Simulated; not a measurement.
## Molecular dynamics of Li7Ge4O12, charge -1

Input:

```yaml
crystal:
  lattice:
    - [-9.634, 0.0, 0.0]
    - [0.0, -5.481, 0.0]
    - [0.0, 0.0, 4.843]
  atoms:
    - { symbol: Li, position: [0.81549924, 0.64916958, -0.01498428] }
    - { symbol: Li, position: [0.19467586, 0.33199281, 0.52789067] }
    - { symbol: Li, position: [0.16528956, 0.66996917, 0.00879017] }
    - { symbol: Li, position: [0.80716138, 0.34721466, 0.54920143] }
    - { symbol: Ge, position: [-0.0011551, 0.80940496, 0.50795631] }
    - { symbol: Ge, position: [-0.00365215, 0.1815289, 0.01038503] }
    - { symbol: O, position: [0.01408824, 0.86803444, 0.86649011] }
    - { symbol: O, position: [0.00737826, 0.12459862, 0.37515533] }
    - { symbol: O, position: [0.83636859, 0.68542782, 0.45027397] }
    - { symbol: O, position: [0.14176188, 0.33808368, 0.90533083] }
    - { symbol: O, position: [0.15982467, 0.66862643, 0.42634769] }
    - { symbol: O, position: [0.85489244, 0.34915199, 0.908713] }
    - { symbol: Li, position: [0.31409812, 0.17427961, -0.0207] }
    - { symbol: Li, position: [0.66839435, 0.91351085, 0.51474095] }
    - { symbol: Li, position: [0.32516061, 0.85323135, 0.49848793] }
    - { symbol: Ge, position: [0.48977275, 0.3604371, 0.51602486] }
    - { symbol: Ge, position: [0.49541973, 0.71003209, -0.0268787] }
    - { symbol: O, position: [0.45425412, 0.41682058, 0.87081223] }
    - { symbol: O, position: [0.49121168, 0.65788184, 0.36309574] }
    - { symbol: O, position: [0.34746391, 0.19182241, 0.3764001] }
    - { symbol: O, position: [0.6549196, 0.78998204, 0.88388389] }
    - { symbol: O, position: [0.65028899, 0.23394051, 0.50540559] }
    - { symbol: O, position: [0.34223673, 0.84286135, 0.87899281] }
total_charge: -1
basis:
  ecutwfc: 500.0
kpoints:
  mp_grid: { grid: [1, 2, 2] }
hamiltonian:
  xc: r2scan
scf:
  occupations: { method: fermi_dirac, width: 0.05 }
  lower_state_search: "off"
md:
  timestep: 1.5
  n_steps: 110
  ensemble: nvt_nose_hoover
  temperature: 910.0
  initial_velocities: maxwell_boltzmann
  seed: 93284
  nose_hoover: { tau: 100.0, chain_length: 3 }
```

Launched with:

```bash
$ dft run input.yaml --threads 2 --pin off --max-ram 5120MiB --backend cpu --events-out ev --progress --plain --runs-dir out
```

It goes on from the last frame of an earlier run, with new velocities.

Output, in part (step lines):

```
md step     0: t =     0.00 fs  T =   910.0 K  F+E_penalty+E_count = -25479.54004059 eV  E_kin = 2.587785 eV  conserved = -25476.95225541 eV  (11 SCF iters)
md step     1: t =     1.50 fs  T =   860.5 K  F+E_penalty+E_count = -25479.39820412 eV  E_kin = 2.447027 eV  conserved = -25476.95118482 eV  (9 SCF iters)
md step     2: t =     3.00 fs  T =   809.6 K  F+E_penalty+E_count = -25479.25244726 eV  E_kin = 2.302384 eV  conserved = -25476.95013551 eV  (9 SCF iters)
md step     3: t =     4.50 fs  T =   763.1 K  F+E_penalty+E_count = -25479.11917301 eV  E_kin = 2.170027 eV  conserved = -25476.94938995 eV  (9 SCF iters)
md step     4: t =     6.00 fs  T =   724.8 K  F+E_penalty+E_count = -25479.00982055 eV  E_kin = 2.061214 eV  conserved = -25476.94916461 eV  (9 SCF iters)
md step     5: t =     7.50 fs  T =   696.0 K  F+E_penalty+E_count = -25478.92768166 eV  E_kin = 1.979229 eV  conserved = -25476.94949558 eV  (5 SCF iters)
md step     6: t =     9.00 fs  T =   674.8 K  F+E_penalty+E_count = -25478.86745513 eV  E_kin = 1.918972 eV  conserved = -25476.95019940 eV  (4 SCF iters)
md step     7: t =    10.50 fs  T =   657.5 K  F+E_penalty+E_count = -25478.81810228 eV  E_kin = 1.869752 eV  conserved = -25476.95094231 eV  (3 SCF iters)
[... lines left out ...]
md step   110: t =   165.00 fs  T =   992.0 K  F+E_penalty+E_count = -25478.66000676 eV  E_kin = 2.821103 eV  conserved = -25476.95177323 eV  (9 SCF iters)
```

The steps, from the saved trajectory:

```json
{"time (fs)": "0", "T (K)": "910", "potential energy less start (eV)": "0.000", "conserved less start (meV/atom)": "0.00"}
{"time (fs)": "4.5", "T (K)": "763", "potential energy less start (eV)": "0.421", "conserved less start (meV/atom)": "0.12"}
{"time (fs)": "9", "T (K)": "675", "potential energy less start (eV)": "0.673", "conserved less start (meV/atom)": "0.09"}
{"time (fs)": "13.5", "T (K)": "620", "potential energy less start (eV)": "0.831", "conserved less start (meV/atom)": "0.04"}
{"time (fs)": "18", "T (K)": "550", "potential energy less start (eV)": "1.037", "conserved less start (meV/atom)": "0.11"}
{"time (fs)": "22.5", "T (K)": "524", "potential energy less start (eV)": "1.118", "conserved less start (meV/atom)": "0.15"}
{"time (fs)": "27", "T (K)": "584", "potential energy less start (eV)": "0.956", "conserved less start (meV/atom)": "0.11"}
{"time (fs)": "31.5", "T (K)": "685", "potential energy less start (eV)": "0.683", "conserved less start (meV/atom)": "0.03"}
{"time (fs)": "36", "T (K)": "739", "potential energy less start (eV)": "0.546", "conserved less start (meV/atom)": "-0.01"}
{"time (fs)": "40.5", "T (K)": "710", "potential energy less start (eV)": "0.650", "conserved less start (meV/atom)": "0.03"}
{"time (fs)": "45", "T (K)": "634", "potential energy less start (eV)": "0.888", "conserved less start (meV/atom)": "0.08"}
{"time (fs)": "49.5", "T (K)": "581", "potential energy less start (eV)": "1.064", "conserved less start (meV/atom)": "0.14"}
{"time (fs)": "54", "T (K)": "611", "potential energy less start (eV)": "0.999", "conserved less start (meV/atom)": "0.10"}
{"time (fs)": "58.5", "T (K)": "678", "potential energy less start (eV)": "0.835", "conserved less start (meV/atom)": "-0.02"}
{"time (fs)": "63", "T (K)": "664", "potential energy less start (eV)": "0.907", "conserved less start (meV/atom)": "0.03"}
{"time (fs)": "67.5", "T (K)": "618", "potential energy less start (eV)": "1.076", "conserved less start (meV/atom)": "0.20"}
{"time (fs)": "72", "T (K)": "692", "potential energy less start (eV)": "0.901", "conserved less start (meV/atom)": "0.15"}
{"time (fs)": "76.5", "T (K)": "844", "potential energy less start (eV)": "0.510", "conserved less start (meV/atom)": "0.01"}
{"time (fs)": "81", "T (K)": "932", "potential energy less start (eV)": "0.310", "conserved less start (meV/atom)": "0.00"}
{"time (fs)": "85.5", "T (K)": "921", "potential energy less start (eV)": "0.396", "conserved less start (meV/atom)": "0.04"}
{"time (fs)": "90", "T (K)": "832", "potential energy less start (eV)": "0.702", "conserved less start (meV/atom)": "0.08"}
{"time (fs)": "94.5", "T (K)": "708", "potential energy less start (eV)": "1.100", "conserved less start (meV/atom)": "0.18"}
{"time (fs)": "99", "T (K)": "640", "potential energy less start (eV)": "1.333", "conserved less start (meV/atom)": "0.23"}
{"time (fs)": "103.5", "T (K)": "675", "potential energy less start (eV)": "1.272", "conserved less start (meV/atom)": "0.18"}
{"time (fs)": "108", "T (K)": "766", "potential energy less start (eV)": "1.054", "conserved less start (meV/atom)": "0.12"}
{"time (fs)": "112.5", "T (K)": "847", "potential energy less start (eV)": "0.873", "conserved less start (meV/atom)": "0.06"}
{"time (fs)": "117", "T (K)": "851", "potential energy less start (eV)": "0.909", "conserved less start (meV/atom)": "0.08"}
{"time (fs)": "121.5", "T (K)": "809", "potential energy less start (eV)": "1.079", "conserved less start (meV/atom)": "0.23"}
{"time (fs)": "126", "T (K)": "852", "potential energy less start (eV)": "0.998", "conserved less start (meV/atom)": "0.20"}
{"time (fs)": "130.5", "T (K)": "959", "potential energy less start (eV)": "0.737", "conserved less start (meV/atom)": "0.08"}
{"time (fs)": "135", "T (K)": "1006", "potential energy less start (eV)": "0.649", "conserved less start (meV/atom)": "0.11"}
{"time (fs)": "139.5", "T (K)": "1019", "potential energy less start (eV)": "0.653", "conserved less start (meV/atom)": "0.20"}
{"time (fs)": "144", "T (K)": "1056", "potential energy less start (eV)": "0.582", "conserved less start (meV/atom)": "0.04"}
{"time (fs)": "148.5", "T (K)": "987", "potential energy less start (eV)": "0.810", "conserved less start (meV/atom)": "0.02"}
{"time (fs)": "153", "T (K)": "819", "potential energy less start (eV)": "1.322", "conserved less start (meV/atom)": "0.31"}
{"time (fs)": "157.5", "T (K)": "812", "potential energy less start (eV)": "1.362", "conserved less start (meV/atom)": "0.28"}
{"time (fs)": "162", "T (K)": "947", "potential energy less start (eV)": "0.993", "conserved less start (meV/atom)": "0.04"}
```

All steps were run. The conserved energy stayed within 0.37 meV per atom of its start (net change 0.021 meV per atom), so the integration is sound. A run of 0.17 ps of so small a system gives no equilibrium averages. Limits of this set-up: coarse k mesh, no spin, though dangling bonds at a vacancy may carry it, a small cell, in which the defect meets its images, a typed lattice constant that wasn't relaxed here, charged cell in a uniform background, uncorrected.

Mean squared displacements from the first frame to the last, about the centre of mass: Li 0.17 Å², Ge 0.05 Å², O 0.09 Å².

Last frame:

```xyz
23
Lattice="-9.6340 0.0000 0.0000 0.0000 -5.4810 0.0000 0.0000 0.0000 4.8430" Properties=species:S:1:pos:R:3
Li -8.042 -3.720 -0.118
Li -1.622 -2.000 2.040
Li -1.644 -3.892 0.141
Li -7.548 -2.142 2.178
Ge 0.178 -4.586 2.372
Ge -0.107 -1.143 -0.070
O -0.019 -4.898 4.296
O 0.038 -0.799 1.798
O -7.988 -3.822 1.834
O -1.655 -1.886 4.552
O -1.285 -3.704 2.120
O -8.258 -1.903 4.370
Li -3.284 -1.052 0.291
Li -6.500 -4.819 2.704
Li -2.957 -4.641 2.527
Ge -4.674 -1.808 2.526
Ge -4.888 -3.734 -0.021
O -4.566 -1.969 4.298
O -4.541 -3.479 1.789
O -3.091 -1.045 2.085
O -6.403 -4.321 4.571
O -6.141 -1.052 2.158
O -3.663 -4.748 4.390
```

Time of the run: 19 min on 2 threads of Intel(R) Xeon(R) Platinum 8175M CPU @ 2.50GHz (Skylake/Cascade Lake), with other jobs on the host, peak memory 1.2 GiB.
